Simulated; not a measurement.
# P2O5: a trial structure relaxed, part 2 of 2

Aim: relax P2O5 from this start, structure listed in a database for this formula (Pnma, No. 62), and see where it ends.

DFT PBE, scalar-relativistic, plane waves, PAW.

**4. Relaxing cell and atoms**

File input.yaml:

```yaml
crystal:
  lattice:
    - [9.691358304, 0.0, 0.0]
    - [0.0, 4.9501553433, 0.0]
    - [0.0, 0.0, 7.4210514928]
  atoms:
    - { symbol: P, position: [0.2498507781, 0.25, 0.7147629355] }
    - { symbol: P, position: [0.7501492219, 0.75, 0.2852370645] }
    - { symbol: P, position: [0.2501492219, 0.75, 0.2147629355] }
    - { symbol: P, position: [0.7498507781, 0.25, 0.7852370645] }
    - { symbol: P, position: [0.3932852573, 0.25, 0.351810339] }
    - { symbol: P, position: [0.6067147427, 0.75, 0.648189661] }
    - { symbol: P, position: [0.1067147427, 0.75, 0.851810339] }
    - { symbol: P, position: [0.8932852573, 0.25, 0.148189661] }
    - { symbol: O, position: [0.2754662411, 0.25, 0.501496211] }
    - { symbol: O, position: [0.7245337589, 0.75, 0.498503789] }
    - { symbol: O, position: [0.2245337589, 0.75, 0.001496211] }
    - { symbol: O, position: [0.7754662411, 0.25, 0.998503789] }
    - { symbol: O, position: [0.3667572298, 0.25, 0.8378561367] }
    - { symbol: O, position: [0.6332427702, 0.75, 0.1621438633] }
    - { symbol: O, position: [0.1332427702, 0.75, 0.3378561367] }
    - { symbol: O, position: [0.8667572298, 0.25, 0.6621438633] }
    - { symbol: O, position: [0.538175828, 0.25, 0.40665696] }
    - { symbol: O, position: [0.461824172, 0.75, 0.59334304] }
    - { symbol: O, position: [0.961824172, 0.75, 0.90665696] }
    - { symbol: O, position: [0.038175828, 0.25, 0.09334304] }
    - { symbol: O, position: [0.1466606014, 0.9985494444, 0.7256392497] }
    - { symbol: O, position: [0.8533393986, 0.4985494444, 0.2743607503] }
    - { symbol: O, position: [0.3533393986, 0.0014505556, 0.2256392497] }
    - { symbol: O, position: [0.6466606014, 0.5014505556, 0.7743607503] }
    - { symbol: O, position: [0.8533393986, 0.0014505556, 0.2743607503] }
    - { symbol: O, position: [0.1466606014, 0.5014505556, 0.7256392497] }
    - { symbol: O, position: [0.6466606014, 0.9985494444, 0.7743607503] }
    - { symbol: O, position: [0.3533393986, 0.4985494444, 0.2256392497] }
basis:
  ecutwfc: 420
kpoints:
  mp_grid: { grid: [4, 6, 4] }
hamiltonian:
  xc: pbe
scf:
  occupations: { method: gaussian, width: 0.02 }
output:
  forces: true
  stress: true
  eigenvalues: true
relax:
  adjacent_minimum: "off"
  f_tol: 0.01
  max_steps: 80
  cell: { stress_tol: 0.05 }
```

On the command line:

```
$ dft run input.yaml --threads 1 --pin off --max-ram 2560MiB --backend cpu --events-out ev --progress --plain --runs-dir out
```

Log:

```text
Warning: RAYON_NUM_THREADS=1 ignored (pool sized by the plan → 1); use --threads N
[... 9 set-up lines as earlier in the session ...]
Crystal: 28 atoms, lattice volume = 356.016 Å³
Basis set: ecut = 420 eV, 6965 PW (Γ), exchange–correlation on 144×72×100 points (8 copies of the dense FFT grid, shifted against one another)
Bands: 108, of which v1, the nominal top of the filled ones, is band 80 counted from 1 (79 counted from 0)
[... 1 set-up line as earlier in the session ...]
Space group: Pnma (ITA 62), of the structure as read, at distance tolerance 7.1e-5 Å
k-points: 36 of 96
[... 8 set-up lines as earlier in the session ...]
SCF iter   1: F=—  HF=-17398.562009 eV  |F-HF|=—  |Δ(HF+E_count)|=         —  Δρ=3.82e-3  dr2=4.32e-2  ethr=1.77e-3  ⟨swp⟩=7.9  Hψ=21000  notcnv=0  defer=456
preconditioner: auto → Resta (q_TF=auto, 2.388 Å⁻¹)  ε∞=3.3  [insulator: Δε(μ)=4.862 eV  Ē_g=16.559 eV  σ=0.020 eV  W_gap=1.00  n_scr=76 (ndim 8)  ℏωp=24.9 eV  f_vac=0.133  D(μ)=0.00/eV (n_scr^D=0)  ε∞_Penn≈3.3]
SCF iter   2: F=—  HF=-17398.561774 eV  |F-HF|=—  |Δ(HF+E_count)|=   2.36e-4  Δρ=2.02e-3  dr2=7.59e-3  ethr=2.70e-5  ⟨swp⟩=3.9  Hψ=8970  notcnv=0  defer=846
SCF iter   3: F=—  HF=-17398.563185 eV  |F-HF|=—  |Δ(HF+E_count)|=   1.41e-3  Δρ=8.64e-4  dr2=2.40e-3  ethr=4.74e-6  ⟨swp⟩=2.0  Hψ=5472  notcnv=0  defer=846
SCF iter   4: F=—  HF=-17398.563815 eV  |F-HF|=—  |Δ(HF+E_count)|=   6.29e-4  Δρ=1.78e-4  dr2=1.03e-4  ethr=1.50e-6  ⟨swp⟩=2.2  Hψ=5610  notcnv=0  defer=846
SCF iter   5: F=—  HF=-17398.563834 eV  |F-HF|=—  |Δ(HF+E_count)|=   1.97e-5  Δρ=9.55e-5  dr2=2.80e-5  ethr=6.47e-8  ⟨swp⟩=3.4  Hψ=6890  notcnv=0  defer=846
SCF iter   6: F=—  HF=-17398.563572 eV  |F-HF|=—  |Δ(HF+E_count)|=   2.63e-4  Δρ=4.14e-5  dr2=4.39e-6  ethr=1.75e-8  ⟨swp⟩=2.0  Hψ=5578  notcnv=0  defer=846
SCF iter   7: F=—  HF=-17398.563571 eV  |F-HF|=—  |Δ(HF+E_count)|=   4.01e-7  Δρ=1.08e-5  dr2=3.10e-7  ethr=2.74e-9  ⟨swp⟩=2.6  Hψ=5675  notcnv=0  defer=846
SCF iter   8: F=-17398.563572 eV  HF=-17398.563572 eV  |F-HF|=6.06e-9  |Δ(HF+E_count)|=   1.95e-7  Δρ=3.98e-6  dr2=5.00e-8  ethr=6.25e-11  ⟨swp⟩=16.7  Hψ=23183  notcnv=0
SCF 1 converged in 8 iterations: F = -17398.563572 eV  dr2 = 5.00e-8
relax step   1: F+E_penalty+E_count = -17398.56357157 eV  Δ(F+E_penalty+E_count) = +0.000e0 eV  max|allowed force component| = 1.916e-2 eV/Å  Δτ_max = 0.0000 Å  P = +0.074 GPa  Ω = 356.016 Å³  (8 SCF iters, dr2 threshold 1.00e-7 eV, accepted)
[... from here on, the SCF cycles and remarks between the steps are left out ...]
relax step   2: F+E_penalty+E_count = -17398.55724860 eV  Δ(F+E_penalty+E_count) = +6.323e-3 eV  max|allowed force component| = 3.865e-2 eV/Å  Δτ_max = 0.0148 Å  P = -0.006 GPa  Ω = 357.575 Å³  energy of the carried Pulay correction = -6.540e-3 eV  (8 SCF iters, dr2 threshold 7.75e-8 eV, accepted)
relax step   3: F+E_penalty+E_count = -17398.56038326 eV  Δ(F+E_penalty+E_count) = -3.135e-3 eV  max|allowed force component| = 9.532e-3 eV/Å  Δτ_max = 0.0062 Å  P = +0.018 GPa  Ω = 356.897 Å³  energy of the carried Pulay correction = -3.702e-3 eV  (6 SCF iters, dr2 threshold 9.33e-8 eV, accepted)
relax step   4: F+E_penalty+E_count = -17398.56420068 eV  Δ(F+E_penalty+E_count) = -3.817e-3 eV  max|allowed force component| = 9.482e-3 eV/Å  Δτ_max = 0.0000 Å  P = +0.038 GPa  Ω = 356.897 Å³  stress off target by 5.32e-2 GPa  SCF on the basis re-selected at this cell (its energy is not comparable with the rows above)  (6 SCF iters)
relax step   5: F+E_penalty+E_count = -17398.56365576 eV  Δ(F+E_penalty+E_count) = +5.449e-4 eV  max|allowed force component| = 9.948e-2 eV/Å  Δτ_max = 0.0032 Å  P = +0.148 GPa  Ω = 356.947 Å³  energy of the carried Pulay correction = -1.805e-4 eV  (7 SCF iters, dr2 threshold 7.06e-9 eV, rejected (line search))
relax step   6: F+E_penalty+E_count = -17398.56366069 eV  Δ(F+E_penalty+E_count) = +5.400e-4 eV  max|allowed force component| = 4.024e-3 eV/Å  Δτ_max = 0.0005 Å  P = +0.005 GPa  Ω = 357.040 Å³  energy of the carried Pulay correction = -5.868e-4 eV  (8 SCF iters, accepted)
relax step   7: F+E_penalty+E_count = -17398.56440828 eV  Δ(F+E_penalty+E_count) = -7.476e-4 eV  max|allowed force component| = 4.028e-3 eV/Å  Δτ_max = 0.0000 Å  P = +0.007 GPa  Ω = 357.040 Å³  stress off target by 2.53e-2 GPa  SCF on the basis re-selected at this cell (its energy is not comparable with the rows above)  (4 SCF iters)
basis re-selected at this cell: Δ(F+E_penalty+E_count) = -7.476e-4 eV, ΔP = +0.002 GPa vs the last step (what re-selecting the basis moved, of the pressure what is left beyond the Pulay correction that the steps carried, after the strain that the cell walked since its last selection, with what the two solves' SCF thresholds leave and, on support functions, any second-order correction that the steps lacked; it is no measure of the basis error at this ecutwfc). This SCF's stress stands 2.53e-2 GPa from its target on what of the cell is left free (relax.cell.stress_tol is 5.00e-2 GPa) and its largest allowed force component is 4.03e-3 eV/Å (relax.f_tol is 1.00e-2 eV/Å): within both
SCF converged after 4 iterations
Free energy (F): -17398.564408 eV
Harris-Foulkes:  -17398.564408 eV  (|F-HF|=6.73e-10)
Internal energy: -17398.564408 eV  (E = F + TS)
E sigma→0 (E₀):  -17398.564408 eV
Fermi energy:    4.942915 eV
--- Per-component energies (eV) ---
  E_band       = -859.675820
  E_kinetic    = 4164.890294
  E_local      = -10533.332242  (includes V_loc(G=0)·N_el)
  E_nonlocal   = 1202.789417
  E_hartree    = 3737.667837
  E_xc         = -1977.683440
  E_vxc        = -2382.222103  (∫ρ·V_xc dr)
  E_paw        = -7725.560758  (= ΣΔE_a)
  E_vpaw       = -787.187137  (= ΣTr[D̂ρ^β])
  E_aug_tail   = 0.050109  (compensation charges beyond the density's cutoff)
  E_ewald      = -6267.385625
  E_smearing   = -0.000000  (= −TS)
  E_closure    = 0.000000  (closes the sum)
  Σ components = -17398.564408   (vs F -17398.564408, Δ=0.00e0)
--- Forces (eV/Å), atoms counted from 1 ---
  atom   1  P     -0.00279582     0.00000000    -0.00005421
  atom   2  P      0.00279582     0.00000000     0.00005421
  atom   3  P      0.00279582     0.00000000    -0.00005421
  atom   4  P     -0.00279582     0.00000000     0.00005421
  atom   5  P     -0.00227410     0.00000000    -0.00093067
  atom   6  P      0.00227410     0.00000000     0.00093067
  atom   7  P      0.00227410     0.00000000    -0.00093067
  atom   8  P     -0.00227410     0.00000000     0.00093067
  atom   9  O      0.00402756     0.00000000    -0.00083121
  atom  10  O     -0.00402756     0.00000000     0.00083121
  atom  11  O     -0.00402756     0.00000000    -0.00083121
  atom  12  O      0.00402756     0.00000000     0.00083121
  atom  13  O      0.00196437     0.00000000    -0.00080779
  atom  14  O     -0.00196437     0.00000000     0.00080779
  atom  15  O     -0.00196437     0.00000000    -0.00080779
  atom  16  O      0.00196437     0.00000000     0.00080779
  atom  17  O      0.00111882     0.00000000    -0.00090722
  atom  18  O     -0.00111882     0.00000000     0.00090722
  atom  19  O     -0.00111882     0.00000000    -0.00090722
  atom  20  O      0.00111882     0.00000000     0.00090722
  atom  21  O     -0.00118673     0.00244554     0.00201171
  atom  22  O      0.00118673     0.00244554    -0.00201171
  atom  23  O      0.00118673    -0.00244554     0.00201171
  atom  24  O     -0.00118673    -0.00244554    -0.00201171
  atom  25  O      0.00118673    -0.00244554    -0.00201171
  atom  26  O     -0.00118673    -0.00244554     0.00201171
  atom  27  O     -0.00118673     0.00244554    -0.00201171
  atom  28  O      0.00118673     0.00244554     0.00201171
  max |Σ_I F_I| component: 1.30e-18 eV/Å
--- Stress (GPa, compression-positive) ---
        0.025320       0.000000       0.000000
        0.000000      -0.000971       0.000000
        0.000000       0.000000      -0.003504
  P = ⅓ Tr σ = 0.0069 GPa (0.069 kbar)
--- Band table (eV; the first three rows and the last of 36) ---
  k-point 0: bands = ["-19.8028", "-19.7469", "-19.0713", "-19.0699", "-18.3344", "-18.2915", "-16.9838", "-16.9791", "-16.9733", "-16.9728", "-16.9497", "-16.9497", "-15.7255", "-15.6664", "-15.4421", "-15.2415", "-15.0636", "-15.0525", "-15.0208", "-14.9094", "-10.4726", "-10.4454", "-8.9158", "-8.8779", "-7.2169", "-7.2076", "-5.8849", "-5.8400", "-5.7137", "-5.6076", "-5.3733", "-5.3657", "-3.1787", "-2.7741", "-2.6696", "-2.5367", "-2.3690", "-2.3660", "-2.1438", "-2.1004", "-1.9649", "-1.9022", "-1.8486", "-1.8120", "-1.2569", "-1.1743", "-1.1445", "-1.1077", "-0.7522", "-0.6286", "-0.5655", "-0.5454", "-0.3146", "-0.2973", "-0.2128", "-0.1766", "0.0356", "0.0996", "0.1859", "0.3313", "0.4105", "0.5492", "0.6735", "0.8251", "1.2456", "1.4331", "1.4550", "1.5533", "1.6744", "1.7366", "1.7396", "1.7876", "1.9325", "1.9706", "1.9929", "2.0846", "2.1043", "2.1706", "2.4085", "2.5285", "7.3534", "7.8027", "8.9042", "9.0084", "9.5919", "9.8223", "10.0685", "10.0835", "10.1595", "10.4164", "10.6286", "10.6606", "10.7227", "11.2562", "11.2737", "11.5390", "11.6204", "11.6609", "11.8063", "11.9396", "12.0660", "12.3953", "12.4290", "12.6086", "12.7442", "13.0114", "13.0709", "13.1113"]
[... 3 lines left out ...]
--- Relaxed structure (5 steps of the walk, 4 accepted, 2 SCFs on fresh bases) ---
  F+E_penalty+E_count = -17398.56440828 eV   max|allowed force component| = 4.028e-3 eV/Å   (the final SCF, on the basis selected at the relaxed cell)
  cell:  # Å, volume = 357.0400 Å³
    - [9.7203588730824, 0.0, 0.0]
    - [0.0, 4.949633413781895, 0.0]
    - [0.0, 0.0, 7.420984469236184]
  atoms:
    - { symbol: P, position: [0.24989027749669737, 0.25, 0.7141087544156577] }
    - { symbol: P, position: [0.7501097225033027, 0.75, 0.28589124558434237] }
    - { symbol: P, position: [0.25010972250330266, 0.75, 0.2141087544156576] }
    - { symbol: P, position: [0.7498902774966975, 0.25, 0.7858912455843421] }
    - { symbol: P, position: [0.3929963461445444, 0.25, 0.35107577262916523] }
    - { symbol: P, position: [0.6070036538554557, 0.75, 0.6489242273708345] }
    - { symbol: P, position: [0.1070036538554556, 0.75, 0.8510757726291652] }
    - { symbol: P, position: [0.8929963461445446, 0.25, 0.14892422737083474] }
    - { symbol: O, position: [0.2755239159819452, 0.25, 0.500789934059532] }
    - { symbol: O, position: [0.724476084018055, 0.75, 0.49921006594046785] }
    - { symbol: O, position: [0.22447608401805486, 0.75, 0.0007899340595321133] }
    - { symbol: O, position: [0.775523915981945, 0.25, 0.9992100659404678] }
    - { symbol: O, position: [0.36642305653408086, 0.25, 0.8372452571931238] }
    - { symbol: O, position: [0.6335769434659191, 0.75, 0.1627547428068761] }
    - { symbol: O, position: [0.13357694346591906, 0.75, 0.33724525719312387] }
    - { symbol: O, position: [0.8664230565340811, 0.25, 0.662754742806876] }
    - { symbol: O, position: [0.537483659130468, 0.25, 0.40583159026091914] }
    - { symbol: O, position: [0.46251634086953197, 0.75, 0.5941684097390808] }
    - { symbol: O, position: [0.9625163408695318, 0.75, 0.905831590260919] }
    - { symbol: O, position: [0.03748365913046809, 0.25, 0.09416840973908078] }
    - { symbol: O, position: [0.1469500606241563, 0.9986166081833229, 0.7249499674012531] }
    - { symbol: O, position: [0.8530499393758437, 0.498616608183323, 0.2750500325987468] }
    - { symbol: O, position: [0.35304993937584367, 0.0013833918166770512, 0.22494996740125317] }
    - { symbol: O, position: [0.6469500606241564, 0.5013833918166769, 0.7750500325987467] }
    - { symbol: O, position: [0.8530499393758437, 0.0013833918166770512, 0.2750500325987468] }
    - { symbol: O, position: [0.1469500606241563, 0.5013833918166769, 0.7249499674012531] }
    - { symbol: O, position: [0.6469500606241564, 0.9986166081833229, 0.7750500325987467] }
    - { symbol: O, position: [0.35304993937584367, 0.498616608183323, 0.22494996740125317] }
```

Wall time 10 min (1 thread of Intel Xeon 6975P-C (Granite Rapids), shared host); peak memory 1.3 GiB.

Relaxation path:

```
step  energy from step 1 (eV/cell)  largest force component (eV/Å)  pressure (GPa)  volume (Å³)
   1                        0.0000                          0.0192            0.07       356.02
   2                        0.0063                          0.0386           -0.01       357.58
   3                        0.0032                          0.0095            0.02       356.90
   4                       -0.0006                          0.0095            0.04       356.90
   5                       -0.0001                          0.0995            0.15       356.95
   6                       -0.0001                          0.0040            0.01       357.04
   7                       -0.0008                          0.0040            0.01       357.04
```

Step 1 is the start. Steps 4, 7 each repeat the geometry before them on a plane-wave basis chosen anew, so the energy can jump there without any move. Step 5 was tried and not accepted. The walk judges its steps with a correction for the finite basis (Pulay term) that this column leaves out, so accepted steps can climb here and lower ones be refused.

|  | before | after | change |
| --- | --- | --- | --- |
| a (Å) | 9.691 | 9.720 | +0.3 % |
| b (Å) | 4.950 | 4.950 | 0.0 % |
| c (Å) | 7.421 | 7.421 | 0.0 % |
| volume (Å³/atom) | 12.71 | 12.75 | +0.3 % |
| shortest distance (Å) | 1.455 | 1.455 | 0.0 % |
| space group (0.01 Å) | Pnma | Pnma | same |

Forces and stress were held to the start's 8 operations: a distortion of lower symmetry was not tested.

**5. A run with other settings**

File input.yaml:

```yaml
crystal:
  lattice:
    - [9.7203588731, 0.0, 0.0]
    - [0.0, 4.9496334138, 0.0]
    - [0.0, 0.0, 7.4209844692]
  atoms:
    - { symbol: P, position: [0.2498902775, 0.25, 0.7141087544] }
    - { symbol: P, position: [0.7501097225, 0.75, 0.2858912456] }
    - { symbol: P, position: [0.2501097225, 0.75, 0.2141087544] }
    - { symbol: P, position: [0.7498902775, 0.25, 0.7858912456] }
    - { symbol: P, position: [0.3929963461, 0.25, 0.3510757726] }
    - { symbol: P, position: [0.6070036539, 0.75, 0.6489242274] }
    - { symbol: P, position: [0.1070036539, 0.75, 0.8510757726] }
    - { symbol: P, position: [0.8929963461, 0.25, 0.1489242274] }
    - { symbol: O, position: [0.275523916, 0.25, 0.5007899341] }
    - { symbol: O, position: [0.724476084, 0.75, 0.4992100659] }
    - { symbol: O, position: [0.224476084, 0.75, 0.0007899341] }
    - { symbol: O, position: [0.775523916, 0.25, 0.9992100659] }
    - { symbol: O, position: [0.3664230565, 0.25, 0.8372452572] }
    - { symbol: O, position: [0.6335769435, 0.75, 0.1627547428] }
    - { symbol: O, position: [0.1335769435, 0.75, 0.3372452572] }
    - { symbol: O, position: [0.8664230565, 0.25, 0.6627547428] }
    - { symbol: O, position: [0.5374836591, 0.25, 0.4058315903] }
    - { symbol: O, position: [0.4625163409, 0.75, 0.5941684097] }
    - { symbol: O, position: [0.9625163409, 0.75, 0.9058315903] }
    - { symbol: O, position: [0.0374836591, 0.25, 0.0941684097] }
    - { symbol: O, position: [0.1469500606, 0.9986166082, 0.7249499674] }
    - { symbol: O, position: [0.8530499394, 0.4986166082, 0.2750500326] }
    - { symbol: O, position: [0.3530499394, 0.0013833918, 0.2249499674] }
    - { symbol: O, position: [0.6469500606, 0.5013833918, 0.7750500326] }
    - { symbol: O, position: [0.8530499394, 0.0013833918, 0.2750500326] }
    - { symbol: O, position: [0.1469500606, 0.5013833918, 0.7249499674] }
    - { symbol: O, position: [0.6469500606, 0.9986166082, 0.7750500326] }
    - { symbol: O, position: [0.3530499394, 0.4986166082, 0.2249499674] }
basis:
  ecutwfc: 420
kpoints:
  mp_grid: { grid: [4, 6, 4] }
hamiltonian:
  xc: pbe
scf:
  occupations: { method: gaussian, width: 0.02 }
  convergence: { dr2_threshold: 1.0e-16 }
  max_iter: 80
output:
  forces: true
  eigenvalues: true
  stress: true
```

On the command line:

```
$ dft run input.yaml --threads 1 --pin off --max-ram 2560MiB --backend cpu --events-out ev --progress --plain --runs-dir out
```

Log, shortened:

```text
Warning: RAYON_NUM_THREADS=1 ignored (pool sized by the plan → 1); use --threads N
[...]
[... 4 set-up lines as earlier in the session ...]
[...]
Crystal: 28 atoms, lattice volume = 357.040 Å³
Basis set: ecut = 420 eV, 6977 PW (Γ), exchange–correlation on 144×72×100 points (8 copies of the dense FFT grid, shifted against one another)
Bands: 108, of which v1, the nominal top of the filled ones, is band 80 counted from 1 (79 counted from 0)
[... 2 set-up lines as earlier in the session ...]
k-points: 36 of 96
[...]
SCF iter   1: F=—  HF=-17398.563207 eV  |F-HF|=—  |Δ(HF+E_count)|=         —  Δρ=3.82e-3  dr2=4.31e-2  ethr=1.77e-3  ⟨swp⟩=7.9  Hψ=21041  notcnv=0  defer=441
[...]
SCF iter  17: F=-17398.564408 eV  HF=-17398.564408 eV  |F-HF|=1.09e-11  |Δ(HF+E_count)|=  1.46e-11  Δρ=1.54e-10  dr2=8.44e-17  ethr=1.00e-12  ⟨swp⟩=12.3  Hψ=14137  notcnv=0
[...]
SCF converged after 17 iterations
Free energy (F): -17398.564408 eV
[...]
E sigma→0 (E₀):  -17398.564408 eV
Fermi energy:    4.942914 eV
[...]
--- Forces (eV/Å), atoms counted from 1 ---
  atom   1  P     -0.00279202     0.00000000    -0.00005111
  atom   2  P      0.00279202     0.00000000     0.00005111
  atom   3  P      0.00279202     0.00000000    -0.00005111
  atom   4  P     -0.00279202     0.00000000     0.00005111
  atom   5  P     -0.00227124     0.00000000    -0.00092965
  atom   6  P      0.00227124     0.00000000     0.00092965
  atom   7  P      0.00227124     0.00000000    -0.00092965
  atom   8  P     -0.00227124     0.00000000     0.00092965
[...]
--- Stress (GPa, compression-positive) ---
        0.025293       0.000000       0.000000
        0.000000      -0.000974       0.000000
        0.000000       0.000000      -0.003520
  P = ⅓ Tr σ = 0.0069 GPa (0.069 kbar)
--- Band table (eV; the first three rows and the last of 36) ---
[...]
```

Wall time 2.1 min (1 thread of Intel Xeon 6975P-C (Granite Rapids), shared host); peak memory 1.2 GiB.

**6. A look at that input**

The program finished normally. That alone doesn't make the input a sound one.

The suspect setting: scf.convergence.dr2_threshold is 1.0e-16. What could go wrong: threshold needlessly tight. Here it did no harm, as the sound run's energy shows (within 1 meV an atom).

To undo it: delete scf.convergence.dr2_threshold (the default then holds).

| run | ending | energy change | pressure (GPa) | gap (eV) | force (eV/Å) | cycles | time |
| --- | --- | --- | --- | --- | --- | --- | --- |
| step 4 | converged | 0 | 0.0 | 4.82 | 0.00 | - | 10 min |
| altered | converged | 0.0 meV/atom | 0.0 | 4.82 | 0.00 | 17 | 2.1 min |

With the changed convergence setting the energy agrees within 0.5 meV/atom.

**7. Results**

This closing draws on all 2 parts. Changes of volume or cell count from the first structure of part 1.

Formation energies count from the elements, computed with the same settings in runs not shown here.

```
                          quantity                                                                      value
                              cell  a = 9.720 Å, b = 4.950 Å, c = 7.421 Å, α = 90.00°, β = 90.00°, γ = 90.00°
                       space group                                                              Pnma (No. 62)
                            volume                                                              12.75 Å³/atom
                   gap on the mesh                                                                    4.82 eV
formation energy from the elements                                                             -1.922 eV/atom
```

**Reading.** The space group stayed Pnma, and from the first guess the volume went from 11.57 to 12.75 Å³/atom. With -1.92 eV/atom it lies under the elements, which doesn't yet make it stable against other compounds of them.

The gaps are Kohn-Sham values of a semilocal functional, not quasiparticle or optical gaps. Such gaps usually fall short of the measured ones.
